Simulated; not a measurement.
# ZrSnSe3: a closer look at a trial structure, part 2 of 3

Aim: for this structure of ZrSnSe3, compute bands, density of states and charges, tighten the relaxation, compute its phonons and get the carriers' masses.

DFT PBE, scalar-relativistic, plane waves, PAW. The steps go on from the part before.

### 3 Tight relaxation for the response runs, on the response runs' mesh and smearing

input.yaml reads:

```yaml
crystal:
  lattice:
    - [5.0583312427, 0.0, 0.0]
    - [0.0, 5.0583312427, 0.0]
    - [0.0, 0.0, 6.1195197698]
  atoms:
    - { symbol: Zr, position: [0.5, 0.5, 0.5484701477] }
    - { symbol: Sn, position: [0.0, 0.0, 0.1521656003] }
    - { symbol: Se, position: [0.5, 0.0, 0.3967529755] }
    - { symbol: Se, position: [0.5, 0.5, 0.943458251] }
    - { symbol: Se, position: [0.0, 0.5, 0.3967529755] }
basis:
  ecutwfc: 420
kpoints:
  mp_grid: { grid: [6, 6, 6] }
hamiltonian:
  xc: pbe
scf:
  occupations: { method: fixed }
output:
  forces: true
  stress: true
  eigenvalues: true
relax:
  adjacent_minimum: "off"
  f_tol: 0.001
  max_steps: 60
  cell: { stress_tol: 0.01 }
```

On the command line:

```sh
dft run input.yaml --threads 1 --pin off --max-ram 2560MiB --backend cpu --events-out ev --progress --plain --runs-dir out
```

Standard output:

```text
Warning: RAYON_NUM_THREADS=1 ignored (pool sized by the plan → 1); use --threads N
Engine: dft, x86_64-unknown-linux-gnu
Pseudopotentials: kind: paw
Pseudopotential: Zr, paw, valence charge 12, recommended cutoff 420 eV (normal), Zr.paw
Pseudopotential: Sn, paw, valence charge 14, recommended cutoff 420 eV (normal), Sn.paw
Pseudopotential: Se, paw, valence charge 16, recommended cutoff 420 eV (normal), Se.paw
Functional definition: PBE
  parameter kappa = 0.804
  parameter beta = 0.06672455060314922
  exchange = pbe_x(kappa = kappa, mu = beta*pi^2/3)
  correlation = pbe_c(beta = beta)
Crystal: 5 atoms, lattice volume = 156.578 Å³
Basis set: ecut = 420 eV, 3081 PW (Γ), exchange–correlation on 72×72×90 points (8 copies of the dense FFT grid, shifted against one another)
Bands: 45, of which v1, the nominal top of the filled ones, is band 37 counted from 1 (36 counted from 0)
Symmetry: 8 space group operations
Space group: P4mm (ITA 99), of the structure as read, at distance tolerance 5.4e-5 Å
k-points: 40 of 216 (time reversal used)
Non-local potential: Zr, projectors of the file, l = 0: 3, l = 1: 2, l = 2: 2, l = 3: 2
Non-local potential: Sn, projectors of the file, l = 0: 2, l = 1: 2, l = 2: 2, l = 3: 2
Non-local potential: Se, projectors of the file, l = 0: 2, l = 1: 2, l = 2: 3, l = 3: 1
PAW form: soft (Blöchl's): semilocal exchange-correlation on the pseudo side does not see the compensation charge
PAW one-centre angular grid: Zr, 590 points (default); XC on 64 Gauss nodes
PAW one-centre angular grid: Sn, 590 points (default); XC on 64 Gauss nodes
PAW one-centre angular grid: Se, 590 points (default); XC on 64 Gauss nodes
Initial density: superposition of atomic densities (neutral atoms: chi_scale 0, normalization atom), corrected by the library's trained network
Initial wavefunctions: pseudopotential atomic-orbital guess
Functional: x = pbe(κ = 0.804, μ = 0.2195149727645171), c = pbe(β = 0.06672455060314922)
SCF iter   1: F=—  HF=-26619.240742 eV  |F-HF|=—  |Δ(HF+E_count)|=         —  Δρ=3.08e-3  dr2=5.22e-2  ethr=1.77e-3  ⟨swp⟩=4.8  Hψ=5490  notcnv=0  defer=228
preconditioner: auto → Resta (q_TF=auto, 2.408 Å⁻¹)  ε∞=4.8  [insulator: Δε(μ)=0.917 eV  Ē_g=7.722 eV  n_scr=36 (ndim 8)  ℏωp=15.1 eV  f_vac=0.140  ε∞_Penn≈4.8]
SCF iter   2: F=—  HF=-26619.234526 eV  |F-HF|=—  |Δ(HF+E_count)|=   6.22e-3  Δρ=1.34e-3  dr2=5.27e-3  ethr=7.06e-5  ⟨swp⟩=2.0  Hψ=2401  notcnv=0  defer=237
SCF iter   3: F=—  HF=-26619.234630 eV  |F-HF|=—  |Δ(HF+E_count)|=   1.03e-4  Δρ=6.18e-4  dr2=1.47e-3  ethr=7.12e-6  ⟨swp⟩=2.2  Hψ=2552  notcnv=0  defer=239
SCF iter   4: F=—  HF=-26619.234877 eV  |F-HF|=—  |Δ(HF+E_count)|=   2.47e-4  Δρ=2.45e-4  dr2=1.57e-4  ethr=1.98e-6  ⟨swp⟩=2.0  Hψ=2178  notcnv=0  defer=239
SCF iter   5: F=—  HF=-26619.234976 eV  |F-HF|=—  |Δ(HF+E_count)|=   9.96e-5  Δρ=7.12e-5  dr2=1.97e-5  ethr=2.12e-7  ⟨swp⟩=2.1  Hψ=2787  notcnv=0  defer=134
SCF iter   6: F=—  HF=-26619.234955 eV  |F-HF|=—  |Δ(HF+E_count)|=   2.11e-5  Δρ=3.90e-5  dr2=4.51e-6  ethr=2.67e-8  ⟨swp⟩=2.0  Hψ=3153  notcnv=0  defer=87
SCF iter   7: F=—  HF=-26619.234963 eV  |F-HF|=—  |Δ(HF+E_count)|=   7.74e-6  Δρ=1.45e-5  dr2=6.39e-7  ethr=6.09e-9  ⟨swp⟩=2.0  Hψ=3153  notcnv=0  defer=88
SCF iter   8: F=—  HF=-26619.234964 eV  |F-HF|=—  |Δ(HF+E_count)|=   9.80e-7  Δρ=6.79e-6  dr2=1.31e-7  ethr=1.35e-10  ⟨swp⟩=11.3  Hψ=9269  notcnv=0
SCF iter   9: F=-26619.234964 eV  HF=-26619.234964 eV  |F-HF|=3.33e-8  |Δ(HF+E_count)|=   1.92e-7  Δρ=2.85e-6  dr2=1.52e-8  ethr=1.35e-10  ⟨swp⟩=4.8  Hψ=6938  notcnv=0
SCF 1 converged in 9 iterations: F = -26619.234964 eV  dr2 = 1.52e-8
relax step   1: F+E_penalty+E_count = -26619.23496406 eV  Δ(F+E_penalty+E_count) = +0.000e0 eV  max|allowed force component| = 9.835e-3 eV/Å  Δτ_max = 0.0000 Å  P = -0.006 GPa  Ω = 156.578 Å³  (9 SCF iters, dr2 threshold 1.00e-7 eV, accepted)
Crystal: 5 atoms, lattice volume = 156.586 Å³
Initial density: handed on by an earlier stage of this run
Initial wavefunctions: those handed on with the density
iter 1 solved again at ethr=3.64e-8 eV; its pass at ethr=3.10e-3 eV (dr2=2.69e-5 eV) is discarded
SCF iter   1: F=—  HF=-26619.235023 eV  |F-HF|=—  |Δ(HF+E_count)|=         —  Δρ=1.22e-4  dr2=2.68e-5  ethr=3.64e-8  ⟨swp⟩=2.0  Hψ=6645  notcnv=0  defer=109
preconditioner: auto → Resta (q_TF=auto, 2.408 Å⁻¹)  ε∞=4.8  [insulator: Δε(μ)=0.909 eV  Ē_g=7.726 eV  n_scr=36 (ndim 8)  ℏωp=15.1 eV  f_vac=0.141  ε∞_Penn≈4.8]
SCF iter   2: F=—  HF=-26619.234982 eV  |F-HF|=—  |Δ(HF+E_count)|=   4.07e-5  Δρ=5.55e-5  dr2=3.35e-6  ethr=3.62e-8  ⟨swp⟩=2.0  Hψ=2097  notcnv=0  defer=87
SCF iter   3: F=—  HF=-26619.234981 eV  |F-HF|=—  |Δ(HF+E_count)|=   1.74e-6  Δρ=2.06e-5  dr2=8.90e-7  ethr=4.52e-9  ⟨swp⟩=2.0  Hψ=2753  notcnv=0  defer=87
SCF iter   4: F=—  HF=-26619.234981 eV  |F-HF|=—  |Δ(HF+E_count)|=   1.73e-8  Δρ=6.99e-6  dr2=8.35e-8  ethr=1.20e-9  ⟨swp⟩=2.0  Hψ=2143  notcnv=0  defer=87
SCF iter   5: F=-26619.234981 eV  HF=-26619.234981 eV  |F-HF|=3.27e-10  |Δ(HF+E_count)|=   4.64e-8  Δρ=1.60e-6  dr2=5.73e-9  ethr=8.17e-12  ⟨swp⟩=6.8  Hψ=9213  notcnv=0
SCF 2 converged in 5 iterations: F = -26619.234981 eV  dr2 = 5.73e-9
relax step   2: F+E_penalty+E_count = -26619.23498063 eV  Δ(F+E_penalty+E_count) = -1.657e-5 eV  max|allowed force component| = 7.356e-3 eV/Å  Δτ_max = 0.0013 Å  P = +0.006 GPa  Ω = 156.586 Å³  energy of the carried Pulay correction = -8.260e-7 eV  (5 SCF iters, dr2 threshold 6.05e-9 eV, accepted)
Crystal: 5 atoms, lattice volume = 156.530 Å³
Basis set: ecut = 420 eV, 3073 PW (Γ), exchange–correlation on 72×72×90 points (8 copies of the dense FFT grid, shifted against one another)
iter 1 solved again at ethr=9.56e-9 eV; its pass at ethr=3.10e-3 eV (dr2=7.07e-6 eV) is discarded
SCF iter   1: F=—  HF=-26619.235037 eV  |F-HF|=—  |Δ(HF+E_count)|=         —  Δρ=7.86e-5  dr2=6.75e-6  ethr=9.56e-9  ⟨swp⟩=3.0  Hψ=6955  notcnv=0  defer=87
preconditioner: auto → Resta (q_TF=auto, 2.408 Å⁻¹)  ε∞=4.8  [insulator: Δε(μ)=0.910 eV  Ē_g=7.726 eV  n_scr=36 (ndim 8)  ℏωp=15.1 eV  f_vac=0.141  ε∞_Penn≈4.8]
SCF iter   2: F=—  HF=-26619.234999 eV  |F-HF|=—  |Δ(HF+E_count)|=   3.72e-5  Δρ=3.75e-5  dr2=1.51e-6  ethr=9.12e-9  ⟨swp⟩=2.0  Hψ=2661  notcnv=0  defer=87
SCF iter   3: F=—  HF=-26619.234999 eV  |F-HF|=—  |Δ(HF+E_count)|=   2.42e-7  Δρ=6.16e-6  dr2=7.19e-8  ethr=2.04e-9  ⟨swp⟩=2.0  Hψ=2747  notcnv=0  defer=87
SCF iter   4: F=—  HF=-26619.234999 eV  |F-HF|=—  |Δ(HF+E_count)|=   4.43e-8  Δρ=2.05e-6  dr2=1.71e-8  ethr=9.72e-11  ⟨swp⟩=2.0  Hψ=3153  notcnv=0  defer=87
SCF iter   5: F=-26619.234999 eV  HF=-26619.234999 eV  |F-HF|=1.55e-9  |Δ(HF+E_count)|=   3.77e-9  Δρ=8.39e-7  dr2=1.84e-9  ethr=4.57e-12  ⟨swp⟩=6.8  Hψ=10040  notcnv=0
SCF 3 converged in 5 iterations: F = -26619.234999 eV  dr2 = 1.84e-9
relax step   3: F+E_penalty+E_count = -26619.23499917 eV  Δ(F+E_penalty+E_count) = -1.854e-5 eV  max|allowed force component| = 5.702e-3 eV/Å  Δτ_max = 0.0015 Å  P = +0.003 GPa  Ω = 156.530 Å³  energy of the carried Pulay correction = +4.959e-6 eV  (5 SCF iters, dr2 threshold 3.38e-9 eV, accepted)
Crystal: 5 atoms, lattice volume = 156.482 Å³
iter 1 solved again at ethr=1.43e-8 eV; its pass at ethr=3.10e-3 eV (dr2=1.06e-5 eV) is discarded
SCF iter   1: F=—  HF=-26619.235053 eV  |F-HF|=—  |Δ(HF+E_count)|=         —  Δρ=9.45e-5  dr2=9.02e-6  ethr=1.43e-8  ⟨swp⟩=3.0  Hψ=7052  notcnv=0  defer=179
preconditioner: auto → Resta (q_TF=auto, 2.408 Å⁻¹)  ε∞=4.8  [insulator: Δε(μ)=0.913 eV  Ē_g=7.726 eV  n_scr=36 (ndim 8)  ℏωp=15.1 eV  f_vac=0.141  ε∞_Penn≈4.8]
SCF iter   2: F=—  HF=-26619.235012 eV  |F-HF|=—  |Δ(HF+E_count)|=   4.09e-5  Δρ=4.87e-5  dr2=2.37e-6  ethr=1.22e-8  ⟨swp⟩=2.0  Hψ=1941  notcnv=0  defer=85
SCF iter   3: F=—  HF=-26619.235012 eV  |F-HF|=—  |Δ(HF+E_count)|=   4.28e-8  Δρ=9.42e-6  dr2=2.17e-7  ethr=3.20e-9  ⟨swp⟩=2.1  Hψ=2687  notcnv=0  defer=85
SCF iter   4: F=—  HF=-26619.235012 eV  |F-HF|=—  |Δ(HF+E_count)|=   3.40e-8  Δρ=4.19e-6  dr2=6.54e-8  ethr=2.94e-10  ⟨swp⟩=2.1  Hψ=2232  notcnv=0  defer=85
SCF iter   5: F=—  HF=-26619.235012 eV  |F-HF|=—  |Δ(HF+E_count)|=   7.67e-9  Δρ=1.48e-6  dr2=6.40e-9  ethr=8.83e-11  ⟨swp⟩=2.0  Hψ=2866  notcnv=0  defer=85
SCF iter   6: F=-26619.235012 eV  HF=-26619.235012 eV  |F-HF|=8.26e-10  |Δ(HF+E_count)|=   1.48e-9  Δρ=5.84e-7  dr2=8.87e-10  ethr=2.75e-12  ⟨swp⟩=8.2  Hψ=8457  notcnv=0
SCF 4 converged in 6 iterations: F = -26619.235012 eV  dr2 = 8.87e-10
relax step   4: F+E_penalty+E_count = -26619.23501174 eV  Δ(F+E_penalty+E_count) = -1.257e-5 eV  max|allowed force component| = 1.575e-3 eV/Å  Δτ_max = 0.0014 Å  P = -0.002 GPa  Ω = 156.482 Å³  energy of the carried Pulay correction = +9.934e-6 eV  (6 SCF iters, dr2 threshold 2.03e-9 eV, accepted)
Crystal: 5 atoms, lattice volume = 156.461 Å³
iter 1 solved again at ethr=9.22e-10 eV; its pass at ethr=3.10e-3 eV (dr2=6.82e-7 eV) is discarded
SCF iter   1: F=—  HF=-26619.235052 eV  |F-HF|=—  |Δ(HF+E_count)|=         —  Δρ=1.94e-5  dr2=6.91e-7  ethr=9.22e-10  ⟨swp⟩=2.0  Hψ=6638  notcnv=0  defer=8
preconditioner: auto → Resta (q_TF=auto, 2.408 Å⁻¹)  ε∞=4.8  [insulator: Δε(μ)=0.911 eV  Ē_g=7.726 eV  n_scr=36 (ndim 8)  ℏωp=15.1 eV  f_vac=0.141  ε∞_Penn≈4.8]
SCF iter   2: F=—  HF=-26619.235014 eV  |F-HF|=—  |Δ(HF+E_count)|=   3.74e-5  Δρ=9.59e-6  dr2=1.13e-7  ethr=9.22e-10  ⟨swp⟩=2.1  Hψ=2052  notcnv=0  defer=8
SCF iter   3: F=—  HF=-26619.235014 eV  |F-HF|=—  |Δ(HF+E_count)|=   1.39e-8  Δρ=2.98e-6  dr2=2.39e-8  ethr=1.53e-10  ⟨swp⟩=2.1  Hψ=2677  notcnv=0  defer=8
SCF iter   4: F=—  HF=-26619.235014 eV  |F-HF|=—  |Δ(HF+E_count)|=  8.80e-10  Δρ=1.22e-6  dr2=4.16e-9  ethr=3.23e-11  ⟨swp⟩=2.0  Hψ=2739  notcnv=0  defer=8
SCF iter   5: F=—  HF=-26619.235014 eV  |F-HF|=—  |Δ(HF+E_count)|=   1.63e-9  Δρ=3.60e-7  dr2=4.85e-10  ethr=5.62e-12  ⟨swp⟩=2.0  Hψ=2746  notcnv=0  defer=8
SCF iter   6: F=-26619.235014 eV  HF=-26619.235014 eV  |F-HF|=1.09e-10  |Δ(HF+E_count)|=  2.51e-10  Δρ=1.60e-7  dr2=9.03e-11  ethr=1.00e-12  ⟨swp⟩=7.6  Hψ=8364  notcnv=0
SCF 5 converged in 6 iterations: F = -26619.235014 eV  dr2 = 9.03e-11
relax step   5: F+E_penalty+E_count = -26619.23501441 eV  Δ(F+E_penalty+E_count) = -2.669e-6 eV  max|allowed force component| = 1.345e-3 eV/Å  Δτ_max = 0.0005 Å  P = +0.000 GPa  Ω = 156.461 Å³  energy of the carried Pulay correction = +1.210e-5 eV  (6 SCF iters, dr2 threshold 1.55e-10 eV, accepted)
iter 1 solved again at ethr=3.86e-11 eV; its pass at ethr=3.10e-3 eV (dr2=2.85e-8 eV) is discarded
SCF iter   1: F=—  HF=-26619.235052 eV  |F-HF|=—  |Δ(HF+E_count)|=         —  Δρ=4.19e-6  dr2=2.95e-8  ethr=3.86e-11  ⟨swp⟩=3.0  Hψ=6822  notcnv=0
preconditioner: auto → Resta (q_TF=auto, 2.408 Å⁻¹)  ε∞=4.8  [insulator: Δε(μ)=0.912 eV  Ē_g=7.726 eV  n_scr=36 (ndim 8)  ℏωp=15.1 eV  f_vac=0.142  ε∞_Penn≈4.8]
SCF iter   2: F=—  HF=-26619.235014 eV  |F-HF|=—  |Δ(HF+E_count)|=   3.72e-5  Δρ=1.84e-6  dr2=4.69e-9  ethr=3.86e-11  ⟨swp⟩=2.0  Hψ=2473  notcnv=0
SCF iter   3: F=—  HF=-26619.235014 eV  |F-HF|=—  |Δ(HF+E_count)|=   1.09e-9  Δρ=3.74e-7  dr2=1.85e-10  ethr=6.34e-12  ⟨swp⟩=2.0  Hψ=2747  notcnv=0
SCF iter   4: F=-26619.235014 eV  HF=-26619.235014 eV  |F-HF|=1.46e-11  |Δ(HF+E_count)|=  6.55e-11  Δρ=1.47e-7  dr2=3.81e-11  ethr=1.00e-12  ⟨swp⟩=6.8  Hψ=7920  notcnv=0
SCF 6 converged in 4 iterations: F = -26619.235014 eV  dr2 = 3.81e-11
relax step   6: F+E_penalty+E_count = -26619.23501440 eV  Δ(F+E_penalty+E_count) = +6.585e-9 eV  max|allowed force component| = 2.965e-4 eV/Å  Δτ_max = 0.0000 Å  P = +0.000 GPa  Ω = 156.461 Å³  energy of the carried Pulay correction = +1.204e-5 eV  (4 SCF iters, dr2 threshold 1.13e-10 eV, accepted)
Initial wavefunctions: pseudopotential atomic-orbital guess (no wavefunctions were taken with the density)
iter 1 solved again at ethr=1.53e-7 eV; its pass at ethr=3.10e-3 eV (dr2=1.13e-4 eV) is discarded
SCF iter   1: F=—  HF=-26619.234936 eV  |F-HF|=—  |Δ(HF+E_count)|=         —  Δρ=3.87e-5  dr2=4.95e-8  ethr=1.53e-7  ⟨swp⟩=3.6  Hψ=9672  notcnv=0  defer=237
eigensolver tolerance schedule: the retry pair's looser diagonalisation over-reported the residual by 2284.84 of it (diagonalisation noise at 0.13 of the residual, at the tolerance the schedule requests for it); recorded, not acted on — ethr = c·dr2/N_el stays at c = 1.0e-1
preconditioner: auto → Resta (q_TF=auto, 2.408 Å⁻¹)  ε∞=4.8  [insulator: Δε(μ)=0.912 eV  Ē_g=7.729 eV  n_scr=36 (ndim 8)  ℏωp=15.1 eV  f_vac=0.141  ε∞_Penn≈4.8]
SCF iter   2: F=—  HF=-26619.234975 eV  |F-HF|=—  |Δ(HF+E_count)|=   3.88e-5  Δρ=1.95e-5  dr2=1.26e-8  ethr=6.69e-11  ⟨swp⟩=3.0  Hψ=3469  notcnv=0  defer=203
SCF iter   3: F=—  HF=-26619.235002 eV  |F-HF|=—  |Δ(HF+E_count)|=   2.69e-5  Δρ=7.19e-7  dr2=3.46e-10  ethr=1.70e-11  ⟨swp⟩=2.0  Hψ=2158  notcnv=0  defer=203
SCF iter   4: F=—  HF=-26619.235002 eV  |F-HF|=—  |Δ(HF+E_count)|=   2.41e-8  Δρ=1.51e-7  dr2=3.30e-11  ethr=1.00e-12  ⟨swp⟩=2.0  Hψ=3149  notcnv=0  defer=203
SCF iter   5: F=—  HF=-26619.235002 eV  |F-HF|=—  |Δ(HF+E_count)|=  4.07e-10  Δρ=6.65e-8  dr2=1.02e-11  ethr=1.00e-12  ⟨swp⟩=1.0  Hψ=1715  notcnv=0  defer=203
SCF iter   6: F=-26619.235002 eV  HF=-26619.235002 eV  |F-HF|=7.28e-12  |Δ(HF+E_count)|=    0.00e0  Δρ=2.11e-8  dr2=1.88e-12  ethr=1.00e-12  ⟨swp⟩=10.9  Hψ=9702  notcnv=0
SCF 7 converged in 6 iterations: F = -26619.235002 eV  dr2 = 1.88e-12
relax step   7: F+E_penalty+E_count = -26619.23500153 eV  Δ(F+E_penalty+E_count) = +1.287e-5 eV  max|allowed force component| = 3.244e-4 eV/Å  Δτ_max = 0.0000 Å  P = +0.000 GPa  Ω = 156.461 Å³  stress off target by 4.02e-4 GPa  SCF on the basis re-selected at this cell (its energy is not comparable with the rows above)  (6 SCF iters)
basis re-selected at this cell: Δ(F+E_penalty+E_count) = +1.287e-5 eV, ΔP = -0.000 GPa vs the last step (what re-selecting the basis moved, of the pressure what is left beyond the Pulay correction that the steps carried, after the strain that the cell walked since its last selection, with what the two solves' SCF thresholds leave and, on support functions, any second-order correction that the steps lacked; it is no measure of the basis error at this ecutwfc). This SCF's stress stands 4.02e-4 GPa from its target on what of the cell is left free (relax.cell.stress_tol is 1.00e-2 GPa) and its largest allowed force component is 3.24e-4 eV/Å (relax.f_tol is 1.00e-3 eV/Å): within both
SCF converged after 6 iterations
Free energy (F): -26619.235002 eV
Harris-Foulkes:  -26619.235002 eV  (|F-HF|=7.28e-12)
Internal energy: -26619.235002 eV  (E = F + TS)
E sigma→0 (E₀):  -26619.235002 eV
Fermi energy:    6.445577 eV
--- Per-component energies (eV) ---
  E_band       = -1523.876525
  E_kinetic    = 871.991852
  E_local      = -10598.778657  (includes V_loc(G=0)·N_el)
  E_nonlocal   = -1742.463967
  E_hartree    = 5148.344129
  E_xc         = -857.178912
  E_vxc        = -581.238356  (∫ρ·V_xc dr)
  E_paw        = -12819.005915  (= ΣΔE_a)
  E_vpaw       = 229.926055  (= ΣTr[D̂ρ^β])
  E_aug_tail   = -0.001763  (compensation charges beyond the density's cutoff)
  E_ewald      = -6622.141769
  E_smearing   = -0.000000  (= −TS)
  E_closure    = -0.000000  (closes the sum)
  Σ components = -26619.235002   (vs F -26619.235002, Δ=0.00e0)
--- Forces (eV/Å), atoms counted from 1 ---
  atom   1  Zr     0.00000000     0.00000000    -0.00032429
  atom   2  Sn    -0.00000000     0.00000000     0.00001061
  atom   3  Se     0.00000000    -0.00000000     0.00004603
  atom   4  Se     0.00000000     0.00000000     0.00022214
  atom   5  Se    -0.00000000     0.00000000     0.00004603
  max |Σ_I F_I| component: 5.14e-7 eV/Å
--- Stress (GPa, compression-positive) ---
       -0.000198      -0.000000       0.000000
       -0.000000      -0.000198      -0.000000
        0.000000      -0.000000       0.000402
  P = ⅓ Tr σ = 0.0000 GPa (0.000 kbar)
--- Band table (eV; the first three rows and the last of 40) ---
  k-point 0: bands = ["-42.7694", "-40.5278", "-40.5272", "-40.5206", "-40.5184", "-40.5066", "-40.5066", "-40.4870", "-40.4870", "-40.4850", "-40.4849", "-39.8228", "-39.8225", "-39.8022", "-39.7996", "-39.7996", "-20.8313", "-20.8313", "-20.7772", "-14.9724", "-14.9693", "-14.9693", "-14.9524", "-14.9419", "-6.6804", "-5.4311", "-4.8329", "0.4811", "2.5152", "2.5152", "4.0947", "4.6441", "4.9289", "4.9289", "5.2228", "5.5880", "5.5880", "7.3571", "7.6537", "9.2116", "9.2116", "9.7528", "9.9967", "10.5370", "10.5370"]
  k-point 1: bands = ["-42.7694", "-40.5278", "-40.5272", "-40.5206", "-40.5184", "-40.5066", "-40.5066", "-40.4870", "-40.4870", "-40.4850", "-40.4849", "-39.8228", "-39.8225", "-39.8022", "-39.7996", "-39.7996", "-20.8312", "-20.8312", "-20.7774", "-14.9723", "-14.9693", "-14.9693", "-14.9523", "-14.9419", "-6.6649", "-5.4306", "-4.8407", "0.4633", "2.5030", "2.5030", "4.0667", "4.6206", "4.9507", "4.9507", "5.1331", "5.5892", "5.5892", "7.3609", "7.6011", "9.2299", "9.2299", "10.0255", "10.0829", "10.4692", "10.4692"]
  k-point 2: bands = ["-42.7694", "-40.5278", "-40.5272", "-40.5206", "-40.5184", "-40.5066", "-40.5066", "-40.4870", "-40.4870", "-40.4850", "-40.4849", "-39.8228", "-39.8225", "-39.8023", "-39.7996", "-39.7996", "-20.8312", "-20.8312", "-20.7778", "-14.9723", "-14.9693", "-14.9693", "-14.9523", "-14.9419", "-6.6333", "-5.4295", "-4.8574", "0.4321", "2.4791", "2.4791", "3.9150", "4.5746", "4.9991", "4.9991", "5.1243", "5.5845", "5.5845", "7.3687", "7.4645", "9.2818", "9.2818", "10.0765", "10.3287", "10.3287", "10.5014"]
  k-point 39: bands = ["-42.7682", "-40.5282", "-40.5282", "-40.5195", "-40.5195", "-40.5068", "-40.5064", "-40.4868", "-40.4862", "-40.4854", "-40.4854", "-39.8228", "-39.8225", "-39.8023", "-39.7996", "-39.7996", "-20.8429", "-20.8429", "-20.7767", "-14.9717", "-14.9717", "-14.9709", "-14.9454", "-14.9431", "-5.7493", "-5.7493", "-4.7976", "-0.8282", "1.7689", "3.3493", "3.3493", "3.6875", "3.9299", "4.4586", "6.0093", "6.0093", "6.4456", "8.1865", "8.1865", "8.4117", "9.5740", "10.3253", "10.3253", "11.1451", "11.4104"]
--- Relaxed structure (6 steps of the walk, 6 accepted, 1 SCFs on fresh bases) ---
  F+E_penalty+E_count = -26619.23500153 eV   max|allowed force component| = 3.244e-4 eV/Å   (the final SCF, on the basis selected at the relaxed cell)
  cell:  # Å, volume = 156.4614 Å³
    - [5.062043158595221, -1.1296670914807396e-35, 7.2298693854767336e-34]
    - [-1.1296670914807396e-35, 5.062043158595221, 0.0]
    - [8.746625421446453e-34, 0.0, 6.105983971403645]
  atoms:
    - { symbol: Zr, position: [0.49999999999999994, 0.49999999999999994, 0.5480315685945812] }
    - { symbol: Sn, position: [2.4462810557426113e-34, 8.043058733543795e-86, 0.1519784994829457] }
    - { symbol: Se, position: [0.49999999999999994, -1.5305062288352898e-70, 0.3969134200885046] }
    - { symbol: Se, position: [0.49999999999999994, 0.49999999999999994, 0.9437630417454637] }
    - { symbol: Se, position: [3.5218832320029834e-35, 0.49999999999999994, 0.3969134200885046] }
```

Run time: 3 min. Hardware: 1 thread of AMD EPYC 7R43 (Zen 3), shared host; peak memory 0.57 GiB.

The steps of the relaxation:

| step | energy from step 1 (eV/cell) | largest force component (eV/Å) | pressure (GPa) | volume (Å³) |
| --- | --- | --- | --- | --- |
| 1 | 0.0000 | 0.0098 | -0.01 | 156.58 |
| 2 | 0.0000 | 0.0074 | 0.01 | 156.59 |
| 3 | 0.0000 | 0.0057 | 0.00 | 156.53 |
| 4 | 0.0000 | 0.0016 | 0.00 | 156.48 |
| 5 | -0.0001 | 0.0013 | 0.00 | 156.46 |
| 6 | -0.0001 | 0.0003 | 0.00 | 156.46 |
| 7 | 0.0000 | 0.0003 | 0.00 | 156.46 |

Step 1 is the start. Step 7 repeats the geometry before it on a plane-wave basis chosen anew for that cell, so its energy need not be comparable with the rows above.

|  | before | after | change |
| --- | --- | --- | --- |
| a (Å) | 5.058 | 5.062 | +0.1 % |
| b (Å) | 5.058 | 5.062 | +0.1 % |
| c (Å) | 6.120 | 6.106 | -0.2 % |
| volume (Å³/atom) | 31.32 | 31.29 | -0.1 % |
| shortest distance (Å) | 2.417 | 2.416 | 0.0 % |
| space group (0.01 Å) | P4mm | P4mm | same |

Forces and stress were held to the start's 8 operations: a distortion of lower symmetry was not tested.

(Part 2 of 3 ends here.)
